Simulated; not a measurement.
# CoCO (doublet): PBE, r2SCAN, PBE0, B3LYP, wB97M-V, B2PLYP, RPA-PBE over vertical spin and charge gaps, def2-SVP, part 2 of 3

Gaussian basis; def2-SVP, all electrons in the functionals, frozen cores in the correlation of double hybrids and RPA. The steps go on from the part before.

## 14. B3LYP, charge 0, doublet

Input file in.yaml:

```yaml
crystal:
  periodic: [false, false, false]
  atoms:
    - {symbol: Co, position_ang: [0.000000, 0.000000, 1.518567]}
    - {symbol: C, position_ang: [0.000000, 0.000000, -0.186833]}
    - {symbol: O, position_ang: [0.000000, 0.000000, -1.331733]}
basis:
  gaussian: {orbitals: def2-SVP}
magnetization: {spin_polarized: true, initial_magnetization: 1}
hamiltonian: {xc: {name: B3LYP}}
```

Started as:

```sh
> dft run in.yaml --threads 1 --pin off --events-out ev --progress --plain --max-ram 4096MiB --backend cpu
```

Log, cut to the lines that bear on the results:

```text
Functional definition: B3LYP
  name "B3LYP"
  cite "Stephens, Devlin, Chabalowski & Frisch, J. Phys. Chem. 98, 11623 (1994) doi:10.1021/j100096a001"
  cite "Becke, Phys. Rev. A 38, 3098 (1988) doi:10.1103/PhysRevA.38.3098"
  cite "Lee, Yang & Parr, Phys. Rev. B 37, 785 (1988) doi:10.1103/PhysRevB.37.785"
  cite "Vosko, Wilk & Nusair, Can. J. Phys. 58, 1200 (1980) doi:10.1139/p80-159"
[...]
606 factors; integrals over basis functions are off by at most 9.5e-4 eV
[...]
mean field -40703.34635092 eV, -1495.8203886771 hartree, gradient 2.8e-5 eV, S^2 1.122194; 6 other end points of the search recorded, 0 dependent functions left out
reference -40703.34654791 eV, -1495.8203959166 hartree; 21, 20 occupied and 38, 39 virtual orbitals, 606 factors
Total energy: -40703.34654791 eV, -1495.8203959166 hartree
```

It took 7 s on 1 thread of AMD EPYC 7R13, shared host.

From the report: ⟨S²⟩ of the determinant 1.122 (pure doublet: 0.75).

## 15. B3LYP, charge 0, quartet

Changes to in.yaml since step 14:

```diff
@@ -8,3 +8,3 @@
   gaussian: {orbitals: def2-SVP}
-magnetization: {spin_polarized: true, initial_magnetization: 1}
+magnetization: {spin_polarized: true, initial_magnetization: 3}
 hamiltonian: {xc: {name: B3LYP}}
```

The command is unchanged.

Log, cut to the lines that bear on the results:

```text
Functional definition: B3LYP
  name "B3LYP"
  cite "Stephens, Devlin, Chabalowski & Frisch, J. Phys. Chem. 98, 11623 (1994) doi:10.1021/j100096a001"
  cite "Becke, Phys. Rev. A 38, 3098 (1988) doi:10.1103/PhysRevA.38.3098"
  cite "Lee, Yang & Parr, Phys. Rev. B 37, 785 (1988) doi:10.1103/PhysRevB.37.785"
  cite "Vosko, Wilk & Nusair, Can. J. Phys. 58, 1200 (1980) doi:10.1139/p80-159"
[...]
606 factors; integrals over basis functions are off by at most 9.5e-4 eV
[...]
mean field -40702.73263308 eV, -1495.7978349624 hartree, gradient 2.2e-6 eV, S^2 3.803152; 4 other end points of the search recorded, 0 dependent functions left out
reference -40702.73283088 eV, -1495.7978422317 hartree; 22, 19 occupied and 37, 40 virtual orbitals, 606 factors
Total energy: -40702.73283088 eV, -1495.7978422317 hartree
```

Wall time 8.5 s (1 thread of AMD EPYC 7R13, shared host).

From the report: ⟨S²⟩ of the determinant 3.803 (pure quartet: 3.75).

From charge 0, doublet: +14.2 kcal/mol.

## 16. B3LYP, charge 1, singlet

Changes to in.yaml since step 15:

```diff
@@ -8,3 +8,4 @@
   gaussian: {orbitals: def2-SVP}
-magnetization: {spin_polarized: true, initial_magnetization: 3}
+total_charge: 1
+magnetization: {spin_polarized: true, initial_magnetization: 0}
 hamiltonian: {xc: {name: B3LYP}}
```

The command is unchanged.

Log, cut to the lines that bear on the results:

```text
Functional definition: B3LYP
  name "B3LYP"
  cite "Stephens, Devlin, Chabalowski & Frisch, J. Phys. Chem. 98, 11623 (1994) doi:10.1021/j100096a001"
  cite "Becke, Phys. Rev. A 38, 3098 (1988) doi:10.1103/PhysRevA.38.3098"
  cite "Lee, Yang & Parr, Phys. Rev. B 37, 785 (1988) doi:10.1103/PhysRevB.37.785"
  cite "Vosko, Wilk & Nusair, Can. J. Phys. 58, 1200 (1980) doi:10.1139/p80-159"
[...]
606 factors; integrals over basis functions are off by at most 9.5e-4 eV
[...]
mean field -40695.78538955 eV, -1495.5425284719 hartree, gradient 1.6e-6 eV, S^2 1.002031; 7 other end points of the search recorded, 0 dependent functions left out
reference -40695.78555278 eV, -1495.5425344703 hartree; 20, 20 occupied and 39, 39 virtual orbitals, 606 factors
Total energy: -40695.78555278 eV, -1495.5425344703 hartree
```

Run time: 12 s. Hardware: 1 thread of AMD EPYC 7R13, shared host.

From the report: ⟨S²⟩ of the determinant 1.002 (pure singlet: 0.00). The determinant is far from a pure spin state, so its energy mixes those of several spin states (harmless only where they are near-degenerate, as at dissociation).

From charge 0, doublet: +174.4 kcal/mol.

## 17. B3LYP, charge 1, triplet

Changes to in.yaml since step 16:

```diff
@@ -9,3 +9,3 @@
 total_charge: 1
-magnetization: {spin_polarized: true, initial_magnetization: 0}
+magnetization: {spin_polarized: true, initial_magnetization: 2}
 hamiltonian: {xc: {name: B3LYP}}
```

The command is unchanged.

Log, cut to the lines that bear on the results:

```text
Functional definition: B3LYP
  name "B3LYP"
  cite "Stephens, Devlin, Chabalowski & Frisch, J. Phys. Chem. 98, 11623 (1994) doi:10.1021/j100096a001"
  cite "Becke, Phys. Rev. A 38, 3098 (1988) doi:10.1103/PhysRevA.38.3098"
  cite "Lee, Yang & Parr, Phys. Rev. B 37, 785 (1988) doi:10.1103/PhysRevB.37.785"
  cite "Vosko, Wilk & Nusair, Can. J. Phys. 58, 1200 (1980) doi:10.1139/p80-159"
[...]
606 factors; integrals over basis functions are off by at most 9.5e-4 eV
[...]
mean field -40696.46492987 eV, -1495.5675011179 hartree, gradient 3.3e-5 eV, S^2 2.014789; 2 other end points of the search recorded, 0 dependent functions left out
reference -40696.46508705 eV, -1495.5675068942 hartree; 21, 19 occupied and 38, 40 virtual orbitals, 606 factors
Total energy: -40696.46508705 eV, -1495.5675068942 hartree
```

Wall time 3.2 s (1 thread of AMD EPYC 7R13, shared host).

From the report: ⟨S²⟩ of the determinant 2.015 (pure triplet: 2.00).

From charge 0, doublet: +158.7 kcal/mol.

## 18. wB97M-V, charge 0, doublet

Changes to in.yaml since step 17:

```diff
@@ -8,4 +8,4 @@
   gaussian: {orbitals: def2-SVP}
-total_charge: 1
-magnetization: {spin_polarized: true, initial_magnetization: 2}
-hamiltonian: {xc: {name: B3LYP}}
+magnetization: {spin_polarized: true, initial_magnetization: 1}
+hamiltonian: {xc: {name: wB97M-V}}
+output: {forces: true, orbitals: {seedname: orbitals}}
```

Launched as before.

Log:

```text
Functional definition: wB97M-V
  name "wB97M-V"
  cite "Mardirossian & Head-Gordon, J. Chem. Phys. 144, 214110 (2016) doi:10.1063/1.4952647"
  cite "Becke, J. Chem. Phys. 107, 8554 (1997) doi:10.1063/1.475007"
  cite "Vydrov & Van Voorhis, J. Chem. Phys. 133, 244103 (2010) doi:10.1063/1.3521275"
  # Of w^i u^j: cxij and so on, Table III.
  parameter omega = 0.3/bohr
  parameter cx = 0.15
  parameter cx01 = 1.007
  parameter cx10 = 0.259
  parameter css00 = 0.443
  parameter css04 = -1.437
  parameter css10 = -4.535
  parameter css20 = -3.390
  parameter css43 = 4.278
  parameter cos00 = 1.000
  parameter cos10 = 1.358
  parameter cos20 = 2.924
  parameter cos21 = -8.812
  parameter cos60 = -1.390
  parameter cos61 = 9.142
  parameter b = 6.0
  parameter c = 0.01
  gx(w, u) = 1 - cx + cx01*u + cx10*w
  gss(w, u) = css00 + css04*u^4 + css10*w + css20*w^2 + css43*w^4*u^3
  gos(w, u) = cos00 + cos10*w + (cos20 + cos21*u)*w^2 + (cos60 + cos61*u)*w^6
  exchange = spin_sum(e_x_unif_sr(omega)*gx(b97_w, b97_u_x)) + cx*exact_x_sr(omega) + exact_x_lr(omega)
  correlation = spin_sum(e_c_pw_mod_same_spin*gss(b97_w, b97_u_same))
      + integral(e_c_pw_mod_opposite_spin*gos(b97_w_opposite, b97_u_opposite)) + vv10(b, c)
606 factors; integrals over basis functions are off by at most 9.5e-4 eV
96 factors; integrals over basis functions are off by at most 1.4e-4 eV
mean field evaluation 1: about -40682.2540 eV, gradient 7.0e1 eV
mean field evaluation 2: about -40289.3343 eV, gradient 2.4e2 eV
mean field evaluation 4: about -40694.4404 eV, gradient 2.9e1 eV
mean field evaluation 8: about -40697.2320 eV, gradient 4.4e-1 eV
mean field evaluation 16: about -40698.6051 eV, gradient 2.1e0 eV
mean field evaluation 32: about -40698.6941 eV, gradient 8.8e0 eV
mean field evaluation 64: about -40699.0300 eV, gradient 1.7e0 eV
mean field -40699.08114221 eV, -1495.6636451482 hartree, gradient 1.4e-5 eV, S^2 1.126260; 8 other end points of the search recorded, 0 dependent functions left out
the calculation of the forces begins
reference -40699.08118556 eV, -1495.6636467414 hartree; 21, 20 occupied and 38, 39 virtual orbitals, 606 factors
Total energy: -40699.08118556 eV, -1495.6636467414 hartree
Atom 0 at     0.000000     0.000000     1.518567 Å, force    -0.000000     0.000000    -0.125015 eV/Å
Atom 1 at     0.000000     0.000000    -0.186833 Å, force     0.000000    -0.000000     0.465797 eV/Å
Atom 2 at     0.000000     0.000000    -1.331733 Å, force    -0.000000    -0.000000    -0.340782 eV/Å
Dipole moment:    -0.000000     0.000000     0.476035 e Å
```

Run time: 36 s. Hardware: 1 thread of AMD EPYC 7R13, shared host; peak memory 0.29 GiB.

From the report: ⟨S²⟩ of the determinant 1.126 (pure doublet: 0.75).

## 19. wB97M-V, charge 0, quartet

Changes to in.yaml since step 18:

```diff
@@ -8,3 +8,3 @@
   gaussian: {orbitals: def2-SVP}
-magnetization: {spin_polarized: true, initial_magnetization: 1}
+magnetization: {spin_polarized: true, initial_magnetization: 3}
 hamiltonian: {xc: {name: wB97M-V}}
```

Launched as before.

Log:

```text
Functional definition: wB97M-V
  name "wB97M-V"
  cite "Mardirossian & Head-Gordon, J. Chem. Phys. 144, 214110 (2016) doi:10.1063/1.4952647"
  cite "Becke, J. Chem. Phys. 107, 8554 (1997) doi:10.1063/1.475007"
  cite "Vydrov & Van Voorhis, J. Chem. Phys. 133, 244103 (2010) doi:10.1063/1.3521275"
  # Of w^i u^j: cxij and so on, Table III.
  parameter omega = 0.3/bohr
  parameter cx = 0.15
  parameter cx01 = 1.007
  parameter cx10 = 0.259
  parameter css00 = 0.443
  parameter css04 = -1.437
  parameter css10 = -4.535
  parameter css20 = -3.390
  parameter css43 = 4.278
  parameter cos00 = 1.000
  parameter cos10 = 1.358
  parameter cos20 = 2.924
  parameter cos21 = -8.812
  parameter cos60 = -1.390
  parameter cos61 = 9.142
  parameter b = 6.0
  parameter c = 0.01
  gx(w, u) = 1 - cx + cx01*u + cx10*w
  gss(w, u) = css00 + css04*u^4 + css10*w + css20*w^2 + css43*w^4*u^3
  gos(w, u) = cos00 + cos10*w + (cos20 + cos21*u)*w^2 + (cos60 + cos61*u)*w^6
  exchange = spin_sum(e_x_unif_sr(omega)*gx(b97_w, b97_u_x)) + cx*exact_x_sr(omega) + exact_x_lr(omega)
  correlation = spin_sum(e_c_pw_mod_same_spin*gss(b97_w, b97_u_same))
      + integral(e_c_pw_mod_opposite_spin*gos(b97_w_opposite, b97_u_opposite)) + vv10(b, c)
606 factors; integrals over basis functions are off by at most 9.5e-4 eV
96 factors; integrals over basis functions are off by at most 1.4e-4 eV
mean field evaluation 1: about -40693.8692 eV, gradient 3.5e1 eV
mean field evaluation 2: about -40670.8048 eV, gradient 9.9e1 eV
mean field evaluation 4: about -40698.2982 eV, gradient 6.1e0 eV
mean field evaluation 8: about -40698.5399 eV, gradient 3.0e-1 eV
mean field evaluation 16: about -40698.5463 eV, gradient 1.2e-2 eV
mean field evaluation 32: about -40698.5464 eV, gradient 9.1e-5 eV
mean field -40698.54635559 eV, -1495.6439921023 hartree, gradient 3.3e-5 eV, S^2 3.811643; 2 other end points of the search recorded, 0 dependent functions left out
the calculation of the forces begins
reference -40698.54639834 eV, -1495.6439936733 hartree; 22, 19 occupied and 37, 40 virtual orbitals, 606 factors
Total energy: -40698.54639834 eV, -1495.6439936733 hartree
Atom 0 at     0.000000     0.000000     1.518567 Å, force    -0.000000     0.000000     3.091012 eV/Å
Atom 1 at     0.000000     0.000000    -0.186833 Å, force     0.000000    -0.000000    -3.184975 eV/Å
Atom 2 at     0.000000     0.000000    -1.331733 Å, force    -0.000000    -0.000000     0.093963 eV/Å
Dipole moment:    -0.000000     0.000000    -0.080631 e Å
```

Run time: 15 s. Hardware: 1 thread of AMD EPYC 7R13, shared host; peak memory 0.29 GiB.

From the report: ⟨S²⟩ of the determinant 3.812 (pure quartet: 3.75).

From charge 0, doublet: +12.3 kcal/mol.

## 20. wB97M-V, charge 1, singlet

Changes to in.yaml since step 19:

```diff
@@ -8,3 +8,4 @@
   gaussian: {orbitals: def2-SVP}
-magnetization: {spin_polarized: true, initial_magnetization: 3}
+total_charge: 1
+magnetization: {spin_polarized: true, initial_magnetization: 0}
 hamiltonian: {xc: {name: wB97M-V}}
```

Same command.

Log:

```text
Functional definition: wB97M-V
  name "wB97M-V"
  cite "Mardirossian & Head-Gordon, J. Chem. Phys. 144, 214110 (2016) doi:10.1063/1.4952647"
  cite "Becke, J. Chem. Phys. 107, 8554 (1997) doi:10.1063/1.475007"
  cite "Vydrov & Van Voorhis, J. Chem. Phys. 133, 244103 (2010) doi:10.1063/1.3521275"
  # Of w^i u^j: cxij and so on, Table III.
  parameter omega = 0.3/bohr
  parameter cx = 0.15
  parameter cx01 = 1.007
  parameter cx10 = 0.259
  parameter css00 = 0.443
  parameter css04 = -1.437
  parameter css10 = -4.535
  parameter css20 = -3.390
  parameter css43 = 4.278
  parameter cos00 = 1.000
  parameter cos10 = 1.358
  parameter cos20 = 2.924
  parameter cos21 = -8.812
  parameter cos60 = -1.390
  parameter cos61 = 9.142
  parameter b = 6.0
  parameter c = 0.01
  gx(w, u) = 1 - cx + cx01*u + cx10*w
  gss(w, u) = css00 + css04*u^4 + css10*w + css20*w^2 + css43*w^4*u^3
  gos(w, u) = cos00 + cos10*w + (cos20 + cos21*u)*w^2 + (cos60 + cos61*u)*w^6
  exchange = spin_sum(e_x_unif_sr(omega)*gx(b97_w, b97_u_x)) + cx*exact_x_sr(omega) + exact_x_lr(omega)
  correlation = spin_sum(e_c_pw_mod_same_spin*gss(b97_w, b97_u_same))
      + integral(e_c_pw_mod_opposite_spin*gos(b97_w_opposite, b97_u_opposite)) + vv10(b, c)
606 factors; integrals over basis functions are off by at most 9.5e-4 eV
96 factors; integrals over basis functions are off by at most 1.4e-4 eV
mean field evaluation 1: about -40669.4640 eV, gradient 8.3e1 eV
mean field evaluation 2: about -40262.5472 eV, gradient 2.5e2 eV
mean field evaluation 4: about -40687.7386 eV, gradient 2.6e1 eV
mean field evaluation 8: about -40690.2048 eV, gradient 4.8e-1 eV
mean field evaluation 16: about -40690.2836 eV, gradient 2.1e-3 eV
mean field evaluation 32: about -40690.5383 eV, gradient 1.8e0 eV
mean field evaluation 64: about -40691.5265 eV, gradient 2.8e0 eV
mean field evaluation 96: about -40691.9241 eV, gradient 2.5e-6 eV
mean field -40691.92412085 eV, -1495.4006294645 hartree, gradient 2.5e-6 eV, S^2 1.001325; 8 other end points of the search recorded, 0 dependent functions left out
the calculation of the forces begins
reference -40691.92415006 eV, -1495.4006305377 hartree; 20, 20 occupied and 39, 39 virtual orbitals, 606 factors
Total energy: -40691.92415006 eV, -1495.4006305377 hartree
Atom 0 at     0.000000     0.000000     1.518567 Å, force    -0.000000    -0.000000     2.868533 eV/Å
Atom 1 at     0.000000     0.000000    -0.186833 Å, force     0.000000    -0.000000    -5.354041 eV/Å
Atom 2 at     0.000000     0.000000    -1.331733 Å, force    -0.000000    -0.000000     2.485507 eV/Å
Dipole moment:    -0.000000     0.000000     0.856482 e Å
```

Wall time 35 s (1 thread of AMD EPYC 7R13, shared host); peak memory 0.3 GiB.

From the report: ⟨S²⟩ of the determinant 1.001 (pure singlet: 0.00). The determinant is far from a pure spin state, so its energy mixes those of several spin states (harmless only where they are near-degenerate, as at dissociation).

From charge 0, doublet: +165.0 kcal/mol.

## 21. wB97M-V, charge 1, triplet

Changes to in.yaml since step 20:

```diff
@@ -9,4 +9,4 @@
 total_charge: 1
-magnetization: {spin_polarized: true, initial_magnetization: 0}
+magnetization: {spin_polarized: true, initial_magnetization: 2}
 hamiltonian: {xc: {name: wB97M-V}}
-output: {forces: true, orbitals: {seedname: orbitals}}
+output: {orbitals: {seedname: orbitals}}
```

Launched as before.

Log, cut to the lines that bear on the results:

```text
Functional definition: wB97M-V
  name "wB97M-V"
  cite "Mardirossian & Head-Gordon, J. Chem. Phys. 144, 214110 (2016) doi:10.1063/1.4952647"
  cite "Becke, J. Chem. Phys. 107, 8554 (1997) doi:10.1063/1.475007"
  cite "Vydrov & Van Voorhis, J. Chem. Phys. 133, 244103 (2010) doi:10.1063/1.3521275"
  # Of w^i u^j: cxij and so on, Table III.
[...]
  gx(w, u) = 1 - cx + cx01*u + cx10*w
[...]
606 factors; integrals over basis functions are off by at most 9.5e-4 eV
96 factors; integrals over basis functions are off by at most 1.4e-4 eV
[...]
mean field -40692.61489655 eV, -1495.4260150032 hartree, gradient 1.6e-5 eV, S^2 2.013796; 2 other end points of the search recorded, 0 dependent functions left out
reference -40692.61492305 eV, -1495.4260159770 hartree; 21, 19 occupied and 38, 40 virtual orbitals, 606 factors
Total energy: -40692.61492305 eV, -1495.4260159770 hartree
```

It took 11 s on 1 thread of AMD EPYC 7R13, shared host; peak memory 0.29 GiB.

From the report: ⟨S²⟩ of the determinant 2.014 (pure triplet: 2.00).

From charge 0, doublet: +149.1 kcal/mol.

## 22. B2PLYP, charge 0, doublet

Input file in.yaml:

```yaml
crystal:
  periodic: [false, false, false]
  atoms:
    - {symbol: Co, position_ang: [0.000000, 0.000000, 1.518567]}
    - {symbol: C, position_ang: [0.000000, 0.000000, -0.186833]}
    - {symbol: O, position_ang: [0.000000, 0.000000, -1.331733]}
basis:
  gaussian: {orbitals: def2-SVP}
magnetization: {spin_polarized: true, initial_magnetization: 1}
hamiltonian: {xc: {name: B2PLYP}}
correlation: {electrons: outside_noble_gas}
```

The command is unchanged.

Log, cut to the lines that bear on the results:

```text
Functional definition: B2PLYP
  name "B2PLYP"
  cite "Grimme, J. Chem. Phys. 124, 034108 (2006) doi:10.1063/1.2148954"
  cite "Becke, Phys. Rev. A 38, 3098 (1988) doi:10.1103/PhysRevA.38.3098"
  cite "Lee, Yang & Parr, Phys. Rev. B 37, 785 (1988) doi:10.1103/PhysRevB.37.785"
[...]
606 factors; integrals over basis functions are off by at most 9.5e-4 eV
[...]
mean field -40685.54574527 eV, -1495.1662284852 hartree, gradient 3.8e-6 eV, S^2 1.602610; 9 other end points of the search recorded, 0 dependent functions left out
11 core orbitals not correlated: weight in the atoms' cores, before any rotation towards them, 0.999 or more for the frozen orbitals, at most 0.000 for the correlated occupied ones
reference -40685.54587050 eV, -1495.1662330874 hartree; 10, 9 occupied and 38, 39 virtual orbitals, 606 factors
second order -20.10727516 eV of doubles, -0.00000000 eV of singles
Total energy: -40690.97483479 eV, -1495.3657438453 hartree
```

It took 14 s on 1 thread of AMD EPYC 7R13, shared host.

From the report: ⟨S²⟩ of the determinant 1.603 (pure doublet: 0.75). The determinant is far from a pure spin state, so its energy mixes those of several spin states (harmless only where they are near-degenerate, as at dissociation).

## 23. B2PLYP, charge 0, quartet

Changes to in.yaml since step 22:

```diff
@@ -8,3 +8,3 @@
   gaussian: {orbitals: def2-SVP}
-magnetization: {spin_polarized: true, initial_magnetization: 1}
+magnetization: {spin_polarized: true, initial_magnetization: 3}
 hamiltonian: {xc: {name: B2PLYP}}
```

The command is unchanged.

Log, cut to the lines that bear on the results:

```text
Functional definition: B2PLYP
  name "B2PLYP"
  cite "Grimme, J. Chem. Phys. 124, 034108 (2006) doi:10.1063/1.2148954"
  cite "Becke, Phys. Rev. A 38, 3098 (1988) doi:10.1103/PhysRevA.38.3098"
  cite "Lee, Yang & Parr, Phys. Rev. B 37, 785 (1988) doi:10.1103/PhysRevB.37.785"
[...]
606 factors; integrals over basis functions are off by at most 9.5e-4 eV
[...]
mean field -40685.38889171 eV, -1495.1604642234 hartree, gradient 4.6e-6 eV, S^2 3.848554; 9 other end points of the search recorded, 0 dependent functions left out
11 core orbitals not correlated: weight in the atoms' cores, before any rotation towards them, 0.999 or more for the frozen orbitals, at most 0.000 for the correlated occupied ones
reference -40685.38901803 eV, -1495.1604688654 hartree; 11, 8 occupied and 37, 40 virtual orbitals, 606 factors
second order -19.16638732 eV of doubles, -0.00000000 eV of singles
Total energy: -40690.56394260 eV, -1495.3506438358 hartree
```

Run time: 14 s. Hardware: 1 thread of AMD EPYC 7R13, shared host.

From the report: ⟨S²⟩ of the determinant 3.849 (pure quartet: 3.75).

From charge 0, doublet: +9.5 kcal/mol.

## 24. B2PLYP, charge 1, singlet

Changes to in.yaml since step 23:

```diff
@@ -8,3 +8,4 @@
   gaussian: {orbitals: def2-SVP}
-magnetization: {spin_polarized: true, initial_magnetization: 3}
+total_charge: 1
+magnetization: {spin_polarized: true, initial_magnetization: 0}
 hamiltonian: {xc: {name: B2PLYP}}
```

Launched as before.

Log, cut to the lines that bear on the results:

```text
Functional definition: B2PLYP
  name "B2PLYP"
  cite "Grimme, J. Chem. Phys. 124, 034108 (2006) doi:10.1063/1.2148954"
  cite "Becke, Phys. Rev. A 38, 3098 (1988) doi:10.1103/PhysRevA.38.3098"
  cite "Lee, Yang & Parr, Phys. Rev. B 37, 785 (1988) doi:10.1103/PhysRevB.37.785"
[...]
606 factors; integrals over basis functions are off by at most 9.5e-4 eV
[...]
mean field -40678.73942526 eV, -1494.9161008385 hartree, gradient 2.6e-6 eV, S^2 1.003110; 11 other end points of the search recorded, 0 dependent functions left out
11 core orbitals not correlated: weight in the atoms' cores, before any rotation towards them, 0.999 or more for the frozen orbitals, at most 0.000 for the correlated occupied ones
reference -40678.73952580 eV, -1494.9161045330 hartree; 9, 9 occupied and 39, 39 virtual orbitals, 606 factors
second order -18.38973448 eV of doubles, -0.00000000 eV of singles
Total energy: -40683.70475410 eV, -1495.0985733078 hartree
```

Wall time 17 s (1 thread of AMD EPYC 7R13, shared host).

From the report: ⟨S²⟩ of the determinant 1.003 (pure singlet: 0.00). The determinant is far from a pure spin state, so its energy mixes those of several spin states (harmless only where they are near-degenerate, as at dissociation).

From charge 0, doublet: +167.7 kcal/mol.

(Part 2 of 3 ends here.)
